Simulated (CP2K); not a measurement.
# TiTeS (P3m1) in CP2K: reference runs, part 3 of 3

CP2K 2026.2. Earlier steps stand in the parts before.

### 11 Single point, PBEsol (atoms moved at random, drawn with an rms of 0.05 Å)

Contents of tites_scf.inp:

```
&GLOBAL
  PROJECT tites_scf
  RUN_TYPE ENERGY_FORCE
  PRINT_LEVEL LOW
&END GLOBAL
&FORCE_EVAL
  METHOD QS
  STRESS_TENSOR ANALYTICAL
  &DFT
    BASIS_SET_FILE_NAME BASIS_MOLOPT_UZH
    POTENTIAL_FILE_NAME POTENTIAL_UZH
    &MGRID
      CUTOFF 450
      REL_CUTOFF 60
      NGRIDS 5
    &END MGRID
    &QS
      METHOD GPW
      EPS_DEFAULT 1.0E-10
    &END QS
    &KPOINTS
      SCHEME MONKHORST-PACK 9 9 4
      GAMMA_CENTERED T
      SYMMETRY T
      SYMMETRY_BACKEND SPGLIB
    &END KPOINTS
    &SCF
      SCF_GUESS ATOMIC
      EPS_SCF 1.0E-6
      MAX_SCF 100
      ADDED_MOS 15
      CHOLESKY OFF
      EPS_EIGVAL 1.0E-7
      &DIAGONALIZATION ON
        ALGORITHM STANDARD
      &END DIAGONALIZATION
      &MIXING ON
        METHOD BROYDEN_MIXING
        ALPHA 0.4
        BETA 1.5
        NBUFFER 8
      &END MIXING
      &SMEAR ON
        METHOD FERMI_DIRAC
        ELECTRONIC_TEMPERATURE [K] 580.226
      &END SMEAR
    &END SCF
    &XC
      &XC_FUNCTIONAL
        &GGA_X_PBE_SOL
        &END GGA_X_PBE_SOL
        &GGA_C_PBE_SOL
        &END GGA_C_PBE_SOL
      &END XC_FUNCTIONAL
    &END XC
    &PRINT
      &KPOINTS ON
      &END KPOINTS
      &MULLIKEN ON
      &END MULLIKEN
      &MO ON
        ENERGIES T
        OCCUPATION_NUMBERS T
        &EACH
          QS_SCF 0
        &END EACH
        ADD_LAST NUMERIC
      &END MO
      &LOWDIN ON
      &END LOWDIN
      &HIRSHFELD ON
        SHAPE_FUNCTION DENSITY
      &END HIRSHFELD
    &END PRINT
  &END DFT
  &SUBSYS
    &CELL
      ABC 3.6035012298 3.6035012298 6.5255863808
      ALPHA_BETA_GAMMA 90.0000000000 90.0000000000 119.9999999998
      PERIODIC XYZ
    &END CELL
    &COORD
      SCALED
      Te  -0.0090240000 -0.0044000000 0.7366270000
      Ti  0.3295830000 0.6719570000 0.0342870000
      S   0.6648610000 0.3326650000 0.2128710000
    &END COORD
    &KIND Te
      BASIS_SET TZVP-MOLOPT-PBE-GTH-q6
      POTENTIAL GTH-PBE-q6
    &END KIND
    &KIND Ti
      BASIS_SET TZVP-MOLOPT-PBE-GTH-q12
      POTENTIAL GTH-PBE-q12
    &END KIND
    &KIND S
      BASIS_SET TZVP-MOLOPT-PBE-GTH-q6
      POTENTIAL GTH-PBE-q6
    &END KIND
    &PRINT
      &ATOMIC_COORDINATES ON
      &END ATOMIC_COORDINATES
      &CELL ON
      &END CELL
      &SYMMETRY ON
      &END SYMMETRY
    &END PRINT
  &END SUBSYS
  &PRINT
    &FORCES ON
    &END FORCES
    &STRESS_TENSOR ON
    &END STRESS_TENSOR
  &END PRINT
&END FORCE_EVAL
```

Potentials or basis: POTENTIAL_UZH Te GTH-PBE-q6, Ti GTH-PBE-q12, S GTH-PBE-q6; TZVP-MOLOPT-PBE-GTH basis.

On the command line:

```console
OMP_NUM_THREADS=1 cp2k.psmp -i tites_scf.inp -o tites_scf.out
```

tites_scf.out:

```text

 CP2K| version string:                                       CP2K version 2026.2
 CP2K| Input file name                                             tites_scf.inp

 GLOBAL| Force Environment number                                              1
 GLOBAL| Basis set file name                                    BASIS_MOLOPT_UZH
 GLOBAL| Potential file name                                       POTENTIAL_UZH
 GLOBAL| MM Potential file name                                     MM_POTENTIAL
 GLOBAL| Coordinate file name                                      __STD_INPUT__
 GLOBAL| Method name                                                        CP2K
 GLOBAL| Project name                                                  tites_scf
 GLOBAL| Run type                                                   ENERGY_FORCE
 GLOBAL| FFT library                                                       FFTW3
[... 6 lines left out ...]
 GLOBAL| Total number of message passing processes                             1
 GLOBAL| Number of threads for this process                                    1
 GLOBAL| CPU model name                          Intel(R) Xeon(R) Platinum 8488C

 CELL| Volume [angstrom^3]:                                            73.383686
 CELL| Vector a [angstrom]:       3.604     0.000     0.000   |a| =     3.603501
 CELL| Vector b [angstrom]:      -1.802     3.121     0.000   |b| =     3.603501
 CELL| Vector c [angstrom]:       0.000     0.000     6.526   |c| =     6.525586
 CELL| Angle (b,c), alpha [degree]:                                    90.000000
 CELL| Angle (a,c), beta  [degree]:                                    90.000000
 CELL| Angle (a,b), gamma [degree]:                                   120.000000
 CELL| Numerically orthorhombic:                                              NO
 CELL| Periodicity                                                           XYZ

 CELL_REF| Volume [angstrom^3]:                                        73.383686
 CELL_REF| Vector a [angstrom     3.604     0.000     0.000   |a| =     3.603501
 CELL_REF| Vector b [angstrom    -1.802     3.121     0.000   |b| =     3.603501
 CELL_REF| Vector c [angstrom     0.000     0.000     6.526   |c| =     6.525586
 CELL_REF| Angle (b,c), alpha [degree]:                                90.000000
 CELL_REF| Angle (a,c), beta  [degree]:                                90.000000
 CELL_REF| Angle (a,b), gamma [degree]:                               120.000000
 CELL_REF| Numerically orthorhombic:                                          NO
 CELL_REF| Periodicity                                                       XYZ
[... 9 lines left out ...]
 TOTAL NUMBERS AND MAXIMUM NUMBERS

  Total number of            - Atomic kinds:                                   3
                             - Atoms:                                          3
                             - Shell sets:                                     3
                             - Shells:                                        25
                             - Primitive Cartesian functions:                 14
                             - Cartesian basis functions:                     77
                             - Spherical basis functions:                     69

  Maximum angular momentum of- Orbital basis functions:                        3
                             - Local part of the GTH pseudopotential:          2
                             - Non-local part of the GTH pseudopotential:      4

 MODULE QUICKSTEP: ATOMIC COORDINATES IN ANGSTROM

   Atom Kind Element         X             Y             Z       Z(eff)     Mass
      1    1 Te   52     -0.024590     -0.013731      4.806923   6.0000 127.6000
      2    2 Ti   22     -0.023046      2.096992      0.223743  12.0000  47.8670
      3    3 S    16      1.796448      1.038156      1.389108   6.0000  32.0650

 Crystal Symmetry Information
       International Symbol:                                                  P1
       Point Group Symbol:                                                     1
       Schoenflies Symbol:                                                  C1^1
[... 100 lines left out ...]
     6 Broy./Diag. 0.40E+00    2.3     0.00677853       -76.3668735263  2.65E-02
     7 Broy./Diag. 0.40E+00    2.3     0.00198433       -76.3893367660 -2.25E-02
     8 Broy./Diag. 0.40E+00    2.4     0.00133767       -76.4013728287 -1.20E-02
     9 Broy./Diag. 0.40E+00    2.4     0.00092697       -76.4156518467 -1.43E-02
    10 Broy./Diag. 0.40E+00    2.4     0.00077967       -76.4127773050  2.87E-03
    11 Broy./Diag. 0.40E+00    2.4     0.00032856       -76.4161655076 -3.39E-03
    12 Broy./Diag. 0.40E+00    2.6     0.00017579       -76.4134182738  2.75E-03
    13 Broy./Diag. 0.40E+00    2.3     0.00004905       -76.4132561796  1.62E-04
    14 Broy./Diag. 0.40E+00    2.3     0.00002283       -76.4131696492  8.65E-05
    15 Broy./Diag. 0.40E+00    2.3     0.00000507       -76.4131949774 -2.53E-05
    16 Broy./Diag. 0.40E+00    2.6     0.00000574       -76.4132428404 -4.79E-05
    17 Broy./Diag. 0.40E+00    2.4     0.00000155       -76.4132539412 -1.11E-05
    18 Broy./Diag. 0.40E+00    2.4     0.00000066       -76.4132539699 -2.88E-08

  *** SCF run converged in    18 steps ***

  Electronic density on regular grids:        -23.9999999991        0.0000000009
  Core density on regular grids:               23.9999999972       -0.0000000028
  Total charge density on r-space grids:       -0.0000000019
  Total charge density g-space grids:          -0.0000000019

  Overlap energy of the core charge distribution:               0.00000000000037
  Self energy of the core charge distribution:               -148.46063253326489
  Core Hamiltonian energy:                                     35.84567984077898
  Hartree energy:                                              47.43057593225432
  Exchange-correlation energy:                                -11.22850116499281
  Electronic entropic energy:                                  -0.00037604556917
  Fermi energy:                                                 0.21447902018598

  Total energy:                                               -76.41325396992825
  Total energy (extrapolated to T->0):                        -76.41306594714366

 MO| EIGENVALUES AND OCCUPATION NUMBERS FOR K POINT 1
 MO|
 MO|  Index      Eigenvalue [a.u.]        Eigenvalue [eV]             Occupation
 MO|      1              -1.900338             -51.710829               2.000000
 MO|      2              -1.031918             -28.079904               2.000000
 MO|      3              -1.030124             -28.031095               2.000000
 MO|      4              -1.027209             -27.951786               2.000000
 MO|      5              -0.254728              -6.931504               2.000000
 MO|      6              -0.167469              -4.557071               2.000000
[... 456 lines left out ...]
 MO|     26               0.757843              20.621953               0.000000
 MO|     27               0.799660              21.759848               0.000000
 MO| Sum:                                                              24.000372
 MO| E(Fermi):            0.214479 a.u.          5.836271 eV

 [... the levels of further k-points ...]

 !-----------------------------------------------------------------------------!
                     Mulliken Population Analysis

 #  Atom  Element  Kind  Atomic population                           Net charge
       1     Te       1          5.861963                              0.138037
       2     Ti       2         12.027720                             -0.027720
       3     S        3          6.110318                             -0.110318
 # Total charge                             24.000000                  0.000000

 !-----------------------------------------------------------------------------!

 !-----------------------------------------------------------------------------!
                           Hirshfeld Charges

  #Atom  Element  Kind  Ref Charge     Population                    Net charge
      1       Te     1       6.000          5.986                         0.014
      2       Ti     2      12.000         11.882                         0.118
      3       S      3       6.000          6.132                        -0.132

  Total Charge                                                           -0.000
 !-----------------------------------------------------------------------------!

 LOWDIN POPULATION ANALYSIS

 #  Atom  Element  Kind  Atomic population                           Net charge
       1     Te       1          4.814089                              1.185911
       2     Ti       2         13.955630                             -1.955630
       3     S        3          5.230282                              0.769718
 # Total charge                             24.000000                  0.000000

 ENERGY| Total FORCE_EVAL ( QS ) energy [hartree]            -76.413252899740030

 FORCES| Atomic forces [hartree/bohr]
 FORCES|   Atom     x               y               z               |f|
 FORCES|      1  4.73728684E-04  8.68958158E-04  7.23486903E-03   7.30224876E-03
 FORCES|      2  1.64374687E-03 -2.33215080E-03 -1.19019219E-02   1.22391411E-02
 FORCES|      3 -2.01691243E-03  1.39424386E-03  4.58643825E-03   5.20069875E-03
 FORCES| Sum     1.00563122E-04 -6.89487804E-05 -8.06145862E-05
 FORCES| Total atomic force                                       1.46169721E-04

 STRESS| Analytical stress tensor [bar]
 STRESS|                        x                   y                   z
 STRESS|      x       -2.02399858360E+04   1.93042412694E+03  -3.54959805567E+03
 STRESS|      y        1.93042412694E+03  -1.77271598393E+04  -8.70978571284E+00
 STRESS|      z       -3.54959805567E+03  -8.70978571284E+00  -1.86094849716E+04
 STRESS| 1/3 Trace                                            -1.88588768823E+04
 STRESS| Determinant                                          -6.38421023202E+12

 STRESS| Eigenvectors and eigenvalues of the analytical stress tensor [bar]
 STRESS|                        1                   2                   3
 STRESS| Eigenvalues  -2.34741753636E+04  -1.79568397288E+04  -1.51456155545E+04
 STRESS|      x           0.780007075273     -0.098332594291     -0.617996491433
 STRESS|      y          -0.261142747382      0.846322769559     -0.464265263848
 STRESS|      z           0.568676910041      0.523515492250      0.634458904390
```

Wall time 49 s (1 thread of Intel Xeon Platinum 8488C (Sapphire Rapids), shared host); peak memory 0.43 GiB.

Results:

```
Free energy            : -2079.3104 eV
Pressure               : -1.9 GPa
Largest force          : 0.629 eV/Å
Band gap on the k mesh : none (metal or under the smearing width)
Mulliken charges       : Te +0.14; Ti -0.03; S -0.11 e
Hirshfeld charges      : Te +0.01; Ti +0.12; S -0.13 e
```

Forces in eV/Å, atoms in the order of the input:
```
Te   0.024  0.045  0.372
Ti   0.085 -0.120 -0.612
S   -0.104  0.072  0.236
```

Caveat: Mulliken charges move with the basis; the potentials were made for another functional, which shifts forces and pressure; the basis of atomic orbitals isn't converged, which shifts pressures, moduli and gaps.

### 12 Summary

| task | cell | NGRIDS | gap on the mesh (eV) | pressure (GPa) | largest force (eV/Å) |
| --- | --- | --- | --- | --- | --- |
| single point | as given | 4 | none | -1.5 | 0.23 |
| equation of state | as given | 4 | - | - | - |
| single point | atoms moved at random, drawn with an rms of 0.05 Å | 5 | none | -1.9 | 0.63 |

Alike in all rows: level PBEsol; potentials or basis POTENTIAL_UZH Te GTH-PBE-q6, Ti GTH-PBE-q12, S GTH-PBE-q6; TZVP-MOLOPT-PBE-GTH basis; no spin polarisation; k mesh 9 × 9 × 4; smearing fermi-dirac 0.05 eV.

Caveats: the potentials were made for another functional, which shifts forces and pressure; the basis of atomic orbitals isn't converged, which shifts pressures, moduli and gaps; this functional lacks dispersion, which binds the layers, so the pressure and a relaxed spacing across them are unreliable (some runs); the cell was scaled at fixed shape and fractional positions, which overstates the stiffness of a crystal with free parameters, most of all of layers and chains (some runs).

Total energies depend on the potentials used, so only differences within one code and one set of settings carry meaning.
